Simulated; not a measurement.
**SiSe (triplet): PBE, BLYP, r2SCAN, B97M-V, PBE0, B3LYP over vertical spin and charge gaps, def2-QZVPP**

How well do these functionals follow the top wave-function level for SiSe (triplet) over vertical spin and charge gaps?

The runs use an electronic-structure code, Gaussian basis; def2-QZVPP, all electrons in the functionals.

Plan: PBE, BLYP, r2SCAN, B97M-V, PBE0, B3LYP, at charge 0, triplet; charge 0, singlet; charge 0, quintet; charge 1, doublet; charge 1, quartet.

10 further runs of the same task are left out: 10 set aside as unsound or not needed.

### Step 1. What is computed

The geometry is a PBE0/def2-TZVP stationary point (not a proven minimum). No spin-orbit coupling is included. The filled d shell of Se may be among the frozen orbitals whatever the setting's name suggests; the logs give the count.

2 atoms, charge 0, spin multiplicity 3.

Atoms are counted from 1 here; the program's logs count them from 0.

Bond lengths: Si1–Se2 2.312 Å.

No dispersion term is added; B97M-V holds VV10 nonlocal correlation. B3LYP takes the VWN-RPA correlation.

The geometry shown and the zero of energy belong to the point charge 0, triplet. The yardstick, RCCSD(T), and other wave-function levels (R restricted, U unrestricted, valence and pair active spaces) come from earlier runs.

### Step 2. PBE, charge 0, triplet

in.yaml

```yaml
crystal:
  periodic: [false, false, false]
  atoms:
    - {symbol: Si, position_ang: [0.000000, 0.000000, 0.000000]}
    - {symbol: Se, position_ang: [0.000000, 0.000000, 2.311900]}
basis:
  gaussian: {orbitals: "def2-QZVPP.json"}
magnetization: {spin_polarized: true, initial_magnetization: 2}
hamiltonian: {xc: {name: PBE}}
output: {orbitals: {seedname: orbitals}}
```

On the command line:

```console
dft run in.yaml --threads 1 --pin off --events-out ev --progress --plain --max-ram 2393MiB
```

What it wrote, cut to the lines that bear on the results:

```text
Functional definition: PBE
  name "PBE"
  cite "Perdew, Burke & Ernzerhof, Phys. Rev. Lett. 77, 3865 (1996) doi:10.1103/PhysRevLett.77.3865"
  parent pbe
[...]
849 factors; their error is unknown
[...]
mean field -73212.97601444 eV, -2690.5272429932 hartree, gradient 1.1e-5 eV, S^2 2.009026; 15 other end points of the search recorded, 0 dependent functions left out
reference -73212.97604542 eV, -2690.5272441315 hartree; 25, 23 occupied and 134, 136 virtual orbitals, 849 factors
Total energy: -73212.97604542 eV, -2690.5272441315 hartree
```

Wall time 38 s (1 thread of Arm Neoverse V1, shared host); peak memory 0.35 GiB.

From the report: ⟨S²⟩ of the determinant 2.009 (pure triplet: 2.00).

### Step 3. PBE, charge 0, singlet

Edit in.yaml of step 2 so:

```diff
@@ -7,3 +7,3 @@
   gaussian: {orbitals: "def2-QZVPP.json"}
-magnetization: {spin_polarized: true, initial_magnetization: 2}
+magnetization: {spin_polarized: true, initial_magnetization: 0}
 hamiltonian: {xc: {name: PBE}}
```

Same command.

What it wrote, cut to the lines that bear on the results:

```text
Functional definition: PBE
  name "PBE"
  cite "Perdew, Burke & Ernzerhof, Phys. Rev. Lett. 77, 3865 (1996) doi:10.1103/PhysRevLett.77.3865"
  parent pbe
[...]
849 factors; their error is unknown
[...]
mean field -73215.18413995 eV, -2690.6083901089 hartree, gradient 2.6e-5 eV, S^2 0.000000; 1 other end points of the search recorded, 0 dependent functions left out
reference -73215.18416897 eV, -2690.6083911753 hartree; 24, 24 occupied and 135, 135 virtual orbitals, 849 factors
Total energy: -73215.18416897 eV, -2690.6083911753 hartree
```

Wall time 4.4 s (1 thread of Arm Neoverse V1, shared host).

From the report: ⟨S²⟩ of the determinant 0.000 (pure singlet: 0.00).

From charge 0, triplet: -2.208 eV.

### Step 4. PBE, charge 0, quintet

Edit in.yaml of step 3 so:

```diff
@@ -7,3 +7,3 @@
   gaussian: {orbitals: "def2-QZVPP.json"}
-magnetization: {spin_polarized: true, initial_magnetization: 0}
+magnetization: {spin_polarized: true, initial_magnetization: 4}
 hamiltonian: {xc: {name: PBE}}
```

Launched as before.

What it wrote, cut to the lines that bear on the results:

```text
Functional definition: PBE
  name "PBE"
  cite "Perdew, Burke & Ernzerhof, Phys. Rev. Lett. 77, 3865 (1996) doi:10.1103/PhysRevLett.77.3865"
  parent pbe
[...]
849 factors; their error is unknown
[...]
mean field -73210.55097599 eV, -2690.4381244737 hartree, gradient 1.8e-5 eV, S^2 6.003922; 7 other end points of the search recorded, 0 dependent functions left out
reference -73210.55100840 eV, -2690.4381256648 hartree; 26, 22 occupied and 133, 137 virtual orbitals, 849 factors
Total energy: -73210.55100840 eV, -2690.4381256648 hartree
```

Wall time 15 s (1 thread of Arm Neoverse V1, shared host); peak memory 0.31 GiB.

From the report: ⟨S²⟩ of the determinant 6.004 (pure quintet: 6.00).

From charge 0, triplet: +2.425 eV.

### Step 5. PBE, charge 1, doublet

Edit in.yaml of step 4 so:

```diff
@@ -7,3 +7,4 @@
   gaussian: {orbitals: "def2-QZVPP.json"}
-magnetization: {spin_polarized: true, initial_magnetization: 4}
+total_charge: 1
+magnetization: {spin_polarized: true, initial_magnetization: 1}
 hamiltonian: {xc: {name: PBE}}
```

Same command.

What it wrote, cut to the lines that bear on the results:

```text
Functional definition: PBE
  name "PBE"
  cite "Perdew, Burke & Ernzerhof, Phys. Rev. Lett. 77, 3865 (1996) doi:10.1103/PhysRevLett.77.3865"
  parent pbe
[...]
849 factors; their error is unknown
[...]
mean field -73205.72824920 eV, -2690.2608925332 hartree, gradient 1.1e-5 eV, S^2 0.756203; 6 other end points of the search recorded, 0 dependent functions left out
reference -73205.72828317 eV, -2690.2608937816 hartree; 24, 23 occupied and 135, 136 virtual orbitals, 849 factors
Total energy: -73205.72828317 eV, -2690.2608937816 hartree
```

It took 16 s on 1 thread of Arm Neoverse V1, shared host; peak memory 0.3 GiB.

From the report: ⟨S²⟩ of the determinant 0.756 (pure doublet: 0.75).

From charge 0, triplet: +7.248 eV.

### Step 6. PBE, charge 1, quartet

Edit in.yaml of step 5 so:

```diff
@@ -8,3 +8,3 @@
 total_charge: 1
-magnetization: {spin_polarized: true, initial_magnetization: 1}
+magnetization: {spin_polarized: true, initial_magnetization: 3}
 hamiltonian: {xc: {name: PBE}}
```

The command is unchanged.

What it wrote, cut to the lines that bear on the results:

```text
Functional definition: PBE
  name "PBE"
  cite "Perdew, Burke & Ernzerhof, Phys. Rev. Lett. 77, 3865 (1996) doi:10.1103/PhysRevLett.77.3865"
  parent pbe
[...]
849 factors; their error is unknown
[...]
mean field -73203.28366702 eV, -2690.1710557952 hartree, gradient 3.2e-6 eV, S^2 3.756556; 12 other end points of the search recorded, 0 dependent functions left out
reference -73203.28370486 eV, -2690.1710571858 hartree; 25, 22 occupied and 134, 137 virtual orbitals, 849 factors
Total energy: -73203.28370486 eV, -2690.1710571858 hartree
```

Wall time 33 s (1 thread of Arm Neoverse V1, shared host); peak memory 0.35 GiB.

From the report: ⟨S²⟩ of the determinant 3.757 (pure quartet: 3.75).

From charge 0, triplet: +9.692 eV.

### Step 7. BLYP, charge 0, triplet

in.yaml

```yaml
crystal:
  periodic: [false, false, false]
  atoms:
    - {symbol: Si, position_ang: [0.000000, 0.000000, 0.000000]}
    - {symbol: Se, position_ang: [0.000000, 0.000000, 2.311900]}
basis:
  gaussian: {orbitals: "def2-QZVPP.json"}
magnetization: {spin_polarized: true, initial_magnetization: 2}
hamiltonian: {xc: {name: BLYP}}
```

Launched as before.

What it wrote, cut to the lines that bear on the results:

```text
Functional definition: BLYP
  name "BLYP"
  cite "Becke, Phys. Rev. A 38, 3098 (1988) doi:10.1103/PhysRevA.38.3098"
  cite "Lee, Yang & Parr, Phys. Rev. B 37, 785 (1988) doi:10.1103/PhysRevB.37.785"
[...]
849 factors; their error is unknown
[...]
mean field -73228.03605560 eV, -2691.0806892977 hartree, gradient 1.2e-5 eV, S^2 2.006650; 12 other end points of the search recorded, 0 dependent functions left out
reference -73228.03629825 eV, -2691.0806982150 hartree; 25, 23 occupied and 134, 136 virtual orbitals, 849 factors
Total energy: -73228.03629825 eV, -2691.0806982150 hartree
```

Run time: 38 s. Hardware: 1 thread of Arm Neoverse V1, shared host; peak memory 0.35 GiB.

From the report: ⟨S²⟩ of the determinant 2.007 (pure triplet: 2.00).

### Step 8. BLYP, charge 0, singlet

Edit in.yaml of step 7 so:

```diff
@@ -7,3 +7,3 @@
   gaussian: {orbitals: "def2-QZVPP.json"}
-magnetization: {spin_polarized: true, initial_magnetization: 2}
+magnetization: {spin_polarized: true, initial_magnetization: 0}
 hamiltonian: {xc: {name: BLYP}}
```

Same command.

What it wrote, cut to the lines that bear on the results:

```text
Functional definition: BLYP
  name "BLYP"
  cite "Becke, Phys. Rev. A 38, 3098 (1988) doi:10.1103/PhysRevA.38.3098"
  cite "Lee, Yang & Parr, Phys. Rev. B 37, 785 (1988) doi:10.1103/PhysRevB.37.785"
[...]
849 factors; their error is unknown
[...]
mean field -73230.32526648 eV, -2691.1648162460 hartree, gradient 1.9e-5 eV, S^2 0.000000; 1 other end points of the search recorded, 0 dependent functions left out
reference -73230.32550257 eV, -2691.1648249221 hartree; 24, 24 occupied and 135, 135 virtual orbitals, 849 factors
Total energy: -73230.32550257 eV, -2691.1648249221 hartree
```

Wall time 4.6 s (1 thread of Arm Neoverse V1, shared host).

From the report: ⟨S²⟩ of the determinant 0.000 (pure singlet: 0.00).

From charge 0, triplet: -2.289 eV.

### Step 9. BLYP, charge 0, quintet

Edit in.yaml of step 8 so:

```diff
@@ -7,3 +7,3 @@
   gaussian: {orbitals: "def2-QZVPP.json"}
-magnetization: {spin_polarized: true, initial_magnetization: 0}
+magnetization: {spin_polarized: true, initial_magnetization: 4}
 hamiltonian: {xc: {name: BLYP}}
```

Launched as before.

What it wrote, cut to the lines that bear on the results:

```text
Functional definition: BLYP
  name "BLYP"
  cite "Becke, Phys. Rev. A 38, 3098 (1988) doi:10.1103/PhysRevA.38.3098"
  cite "Lee, Yang & Parr, Phys. Rev. B 37, 785 (1988) doi:10.1103/PhysRevB.37.785"
[...]
849 factors; their error is unknown
[...]
mean field -73225.37600905 eV, -2690.9829343900 hartree, gradient 6.3e-6 eV, S^2 6.003181; 8 other end points of the search recorded, 0 dependent functions left out
reference -73225.37625010 eV, -2690.9829432485 hartree; 26, 22 occupied and 133, 137 virtual orbitals, 849 factors
Total energy: -73225.37625010 eV, -2690.9829432485 hartree
```

Run time: 16 s. Hardware: 1 thread of Arm Neoverse V1, shared host; peak memory 0.32 GiB.

From the report: ⟨S²⟩ of the determinant 6.003 (pure quintet: 6.00).

From charge 0, triplet: +2.660 eV.

### Step 10. BLYP, charge 1, doublet

Edit in.yaml of step 9 so:

```diff
@@ -7,3 +7,4 @@
   gaussian: {orbitals: "def2-QZVPP.json"}
-magnetization: {spin_polarized: true, initial_magnetization: 4}
+total_charge: 1
+magnetization: {spin_polarized: true, initial_magnetization: 1}
 hamiltonian: {xc: {name: BLYP}}
```

Same command.

What it wrote, cut to the lines that bear on the results:

```text
Functional definition: BLYP
  name "BLYP"
  cite "Becke, Phys. Rev. A 38, 3098 (1988) doi:10.1103/PhysRevA.38.3098"
  cite "Lee, Yang & Parr, Phys. Rev. B 37, 785 (1988) doi:10.1103/PhysRevB.37.785"
[...]
849 factors; their error is unknown
[...]
mean field -73221.02698412 eV, -2690.8231106717 hartree, gradient 2.5e-5 eV, S^2 0.754332; 9 other end points of the search recorded, 0 dependent functions left out
reference -73221.02723986 eV, -2690.8231200701 hartree; 24, 23 occupied and 135, 136 virtual orbitals, 849 factors
Total energy: -73221.02723986 eV, -2690.8231200701 hartree
```

Wall time 22 s (1 thread of Arm Neoverse V1, shared host); peak memory 0.31 GiB.

From the report: ⟨S²⟩ of the determinant 0.754 (pure doublet: 0.75).

From charge 0, triplet: +7.009 eV.

### Step 11. BLYP, charge 1, quartet

Edit in.yaml of step 10 so:

```diff
@@ -8,3 +8,3 @@
 total_charge: 1
-magnetization: {spin_polarized: true, initial_magnetization: 1}
+magnetization: {spin_polarized: true, initial_magnetization: 3}
 hamiltonian: {xc: {name: BLYP}}
```

Same command.

What it wrote, cut to the lines that bear on the results:

```text
Functional definition: BLYP
  name "BLYP"
  cite "Becke, Phys. Rev. A 38, 3098 (1988) doi:10.1103/PhysRevA.38.3098"
  cite "Lee, Yang & Parr, Phys. Rev. B 37, 785 (1988) doi:10.1103/PhysRevB.37.785"
[...]
849 factors; their error is unknown
[...]
mean field -73218.42756866 eV, -2690.7275839156 hartree, gradient 7.7e-6 eV, S^2 3.755366; 15 other end points of the search recorded, 0 dependent functions left out
reference -73218.42782559 eV, -2690.7275933574 hartree; 25, 22 occupied and 134, 137 virtual orbitals, 849 factors
Total energy: -73218.42782559 eV, -2690.7275933574 hartree
```

It took 49 s on 1 thread of Arm Neoverse V1, shared host; peak memory 0.35 GiB.

From the report: ⟨S²⟩ of the determinant 3.755 (pure quartet: 3.75).

From charge 0, triplet: +9.608 eV.

### Step 12. r2SCAN, charge 0, triplet

in.yaml

```yaml
crystal:
  periodic: [false, false, false]
  atoms:
    - {symbol: Si, position_ang: [0.000000, 0.000000, 0.000000]}
    - {symbol: Se, position_ang: [0.000000, 0.000000, 2.311900]}
basis:
  gaussian: {orbitals: "def2-QZVPP.json"}
magnetization: {spin_polarized: true, initial_magnetization: 2}
hamiltonian: {xc: {name: r2SCAN}}
```

Same command.

What it wrote, cut to the lines that bear on the results:

```text
Functional definition: r2SCAN
  name "r2SCAN"
  cite "Furness, Kaplan, Ning, Perdew & Sun, J. Phys. Chem. Lett. 11, 8208 (2020) doi:10.1021/acs.jpclett.0c02405"
  cite "Furness, Kaplan, Ning, Perdew & Sun, J. Phys. Chem. Lett. 11, 9248 (2020) doi:10.1021/acs.jpclett.0c03077"
  parent r2scan
[...]
849 factors; their error is unknown
[...]
mean field -73225.55021171 eV, -2690.9893362198 hartree, gradient 8.1e-6 eV, S^2 2.020809; 12 other end points of the search recorded, 0 dependent functions left out
reference -73225.55022531 eV, -2690.9893367196 hartree; 25, 23 occupied and 134, 136 virtual orbitals, 849 factors
Total energy: -73225.55022531 eV, -2690.9893367196 hartree
```

Run time: 96 s. Hardware: 1 thread of Arm Neoverse V1, shared host; peak memory 0.4 GiB.

From the report: ⟨S²⟩ of the determinant 2.021 (pure triplet: 2.00).

### Step 13. r2SCAN, charge 0, singlet

Edit in.yaml of step 12 so:

```diff
@@ -7,3 +7,3 @@
   gaussian: {orbitals: "def2-QZVPP.json"}
-magnetization: {spin_polarized: true, initial_magnetization: 2}
+magnetization: {spin_polarized: true, initial_magnetization: 0}
 hamiltonian: {xc: {name: r2SCAN}}
```

Launched as before.

What it wrote, cut to the lines that bear on the results:

```text
Functional definition: r2SCAN
  name "r2SCAN"
  cite "Furness, Kaplan, Ning, Perdew & Sun, J. Phys. Chem. Lett. 11, 8208 (2020) doi:10.1021/acs.jpclett.0c02405"
  cite "Furness, Kaplan, Ning, Perdew & Sun, J. Phys. Chem. Lett. 11, 9248 (2020) doi:10.1021/acs.jpclett.0c03077"
  parent r2scan
[...]
849 factors; their error is unknown
[...]
mean field -73227.57605854 eV, -2691.0637847175 hartree, gradient 1.7e-5 eV, S^2 0.000000; 2 other end points of the search recorded, 0 dependent functions left out
reference -73227.57607177 eV, -2691.0637852039 hartree; 24, 24 occupied and 135, 135 virtual orbitals, 849 factors
Total energy: -73227.57607177 eV, -2691.0637852039 hartree
```

Wall time 13 s (1 thread of Arm Neoverse V1, shared host).

From the report: ⟨S²⟩ of the determinant 0.000 (pure singlet: 0.00).

From charge 0, triplet: -2.026 eV.

### Step 14. r2SCAN, charge 0, quintet

Edit in.yaml of step 13 so:

```diff
@@ -7,3 +7,3 @@
   gaussian: {orbitals: "def2-QZVPP.json"}
-magnetization: {spin_polarized: true, initial_magnetization: 0}
+magnetization: {spin_polarized: true, initial_magnetization: 4}
 hamiltonian: {xc: {name: r2SCAN}}
```

Same command.

What it wrote, cut to the lines that bear on the results:

```text
Functional definition: r2SCAN
  name "r2SCAN"
  cite "Furness, Kaplan, Ning, Perdew & Sun, J. Phys. Chem. Lett. 11, 8208 (2020) doi:10.1021/acs.jpclett.0c02405"
  cite "Furness, Kaplan, Ning, Perdew & Sun, J. Phys. Chem. Lett. 11, 9248 (2020) doi:10.1021/acs.jpclett.0c03077"
  parent r2scan
[...]
849 factors; their error is unknown
[...]
mean field -73223.31160816 eV, -2690.9070690568 hartree, gradient 5.3e-5 eV, S^2 6.008397; 7 other end points of the search recorded, 0 dependent functions left out
reference -73223.31162241 eV, -2690.9070695802 hartree; 26, 22 occupied and 133, 137 virtual orbitals, 849 factors
Total energy: -73223.31162241 eV, -2690.9070695802 hartree
```

Wall time 35 s (1 thread of Arm Neoverse V1, shared host); peak memory 0.33 GiB.

From the report: ⟨S²⟩ of the determinant 6.008 (pure quintet: 6.00).

From charge 0, triplet: +2.239 eV.

### Step 15. r2SCAN, charge 1, doublet

Edit in.yaml of step 14 so:

```diff
@@ -7,3 +7,4 @@
   gaussian: {orbitals: "def2-QZVPP.json"}
-magnetization: {spin_polarized: true, initial_magnetization: 4}
+total_charge: 1
+magnetization: {spin_polarized: true, initial_magnetization: 1}
 hamiltonian: {xc: {name: r2SCAN}}
```

Launched as before.

What it wrote, cut to the lines that bear on the results:

```text
Functional definition: r2SCAN
  name "r2SCAN"
  cite "Furness, Kaplan, Ning, Perdew & Sun, J. Phys. Chem. Lett. 11, 8208 (2020) doi:10.1021/acs.jpclett.0c02405"
  cite "Furness, Kaplan, Ning, Perdew & Sun, J. Phys. Chem. Lett. 11, 9248 (2020) doi:10.1021/acs.jpclett.0c03077"
  parent r2scan
[...]
849 factors; their error is unknown
[...]
mean field -73218.10872827 eV, -2690.7158667475 hartree, gradient 2.0e-5 eV, S^2 0.762640; 7 other end points of the search recorded, 0 dependent functions left out
reference -73218.10874207 eV, -2690.7158672544 hartree; 24, 23 occupied and 135, 136 virtual orbitals, 849 factors
Total energy: -73218.10874207 eV, -2690.7158672544 hartree
```

It took 40 s on 1 thread of Arm Neoverse V1, shared host; peak memory 0.33 GiB.

From the report: ⟨S²⟩ of the determinant 0.763 (pure doublet: 0.75).

From charge 0, triplet: +7.441 eV.

### Step 16. r2SCAN, charge 1, quartet

Edit in.yaml of step 15 so:

```diff
@@ -8,3 +8,3 @@
 total_charge: 1
-magnetization: {spin_polarized: true, initial_magnetization: 1}
+magnetization: {spin_polarized: true, initial_magnetization: 3}
 hamiltonian: {xc: {name: r2SCAN}}
```

Same command.

What it wrote, cut to the lines that bear on the results:

```text
Functional definition: r2SCAN
  name "r2SCAN"
  cite "Furness, Kaplan, Ning, Perdew & Sun, J. Phys. Chem. Lett. 11, 8208 (2020) doi:10.1021/acs.jpclett.0c02405"
  cite "Furness, Kaplan, Ning, Perdew & Sun, J. Phys. Chem. Lett. 11, 9248 (2020) doi:10.1021/acs.jpclett.0c03077"
  parent r2scan
[...]
849 factors; their error is unknown
[...]
mean field -73215.84007092 eV, -2690.6324951274 hartree, gradient 8.4e-6 eV, S^2 3.764692; 12 other end points of the search recorded, 0 dependent functions left out
reference -73215.84008644 eV, -2690.6324956979 hartree; 25, 22 occupied and 134, 137 virtual orbitals, 849 factors
Total energy: -73215.84008644 eV, -2690.6324956979 hartree
```

Wall time 1.8 min (1 thread of Arm Neoverse V1, shared host); peak memory 0.4 GiB.

From the report: ⟨S²⟩ of the determinant 3.765 (pure quartet: 3.75).

From charge 0, triplet: +9.710 eV.

### Step 17. B97M-V, charge 0, triplet

in.yaml

```yaml
crystal:
  periodic: [false, false, false]
  atoms:
    - {symbol: Si, position_ang: [0.000000, 0.000000, 0.000000]}
    - {symbol: Se, position_ang: [0.000000, 0.000000, 2.311900]}
basis:
  gaussian: {orbitals: "def2-QZVPP.json"}
magnetization: {spin_polarized: true, initial_magnetization: 2}
hamiltonian: {xc: {name: B97M-V}}
```

Same command.

What it wrote, cut to the lines that bear on the results:

```text
Functional definition: B97M-V
  name "B97M-V"
  cite "Mardirossian & Head-Gordon, J. Chem. Phys. 142, 074111 (2015) doi:10.1063/1.4907719"
  cite "Becke, J. Chem. Phys. 107, 8554 (1997) doi:10.1063/1.475007"
  cite "Vydrov & Van Voorhis, J. Chem. Phys. 133, 244103 (2010) doi:10.1063/1.3521275"
  # Of w^i u^j: cxij and so on, Table III.
[...]
  gx(w, u) = cx00 + cx01*u + cx02*u^2 + (cx10 + cx11*u)*w
[...]
  gos(w, u) = cos00 + cos01*u + cos03*u^3 + cos10*w + cos32*w^3*u^2
[...]
      + integral(e_c_pw_mod_opposite_spin*gos(b97_w_opposite, b97_u_opposite)) + vv10(b, c)
849 factors; their error is unknown
[...]
mean field -73212.47991417 eV, -2690.5090116446 hartree, gradient 2.3e-5 eV, S^2 2.010850; 11 other end points of the search recorded, 0 dependent functions left out
reference -73212.47995913 eV, -2690.5090132968 hartree; 25, 23 occupied and 134, 136 virtual orbitals, 849 factors
Total energy: -73212.47995913 eV, -2690.5090132968 hartree
```

It took 79 s on 1 thread of Arm Neoverse V1, shared host; peak memory 0.44 GiB.

From the report: ⟨S²⟩ of the determinant 2.011 (pure triplet: 2.00).

### Step 18. B97M-V, charge 0, singlet

Edit in.yaml of step 17 so:

```diff
@@ -7,3 +7,3 @@
   gaussian: {orbitals: "def2-QZVPP.json"}
-magnetization: {spin_polarized: true, initial_magnetization: 2}
+magnetization: {spin_polarized: true, initial_magnetization: 0}
 hamiltonian: {xc: {name: B97M-V}}
```

The command is unchanged.

What it wrote, cut to the lines that bear on the results:

```text
Functional definition: B97M-V
  name "B97M-V"
  cite "Mardirossian & Head-Gordon, J. Chem. Phys. 142, 074111 (2015) doi:10.1063/1.4907719"
  cite "Becke, J. Chem. Phys. 107, 8554 (1997) doi:10.1063/1.475007"
  cite "Vydrov & Van Voorhis, J. Chem. Phys. 133, 244103 (2010) doi:10.1063/1.3521275"
  # Of w^i u^j: cxij and so on, Table III.
[...]
  gx(w, u) = cx00 + cx01*u + cx02*u^2 + (cx10 + cx11*u)*w
[...]
  gos(w, u) = cos00 + cos01*u + cos03*u^3 + cos10*w + cos32*w^3*u^2
[...]
      + integral(e_c_pw_mod_opposite_spin*gos(b97_w_opposite, b97_u_opposite)) + vv10(b, c)
849 factors; their error is unknown
[...]
mean field -73214.54358133 eV, -2690.5848500138 hartree, gradient 3.4e-6 eV, S^2 0.000000; 2 other end points of the search recorded, 0 dependent functions left out
reference -73214.54362400 eV, -2690.5848515821 hartree; 24, 24 occupied and 135, 135 virtual orbitals, 849 factors
Total energy: -73214.54362400 eV, -2690.5848515821 hartree
```

It took 21 s on 1 thread of Arm Neoverse V1, shared host; peak memory 0.37 GiB.

From the report: ⟨S²⟩ of the determinant 0.000 (pure singlet: 0.00).

From charge 0, triplet: -2.064 eV.

(Part 1 of 2 ends here.)
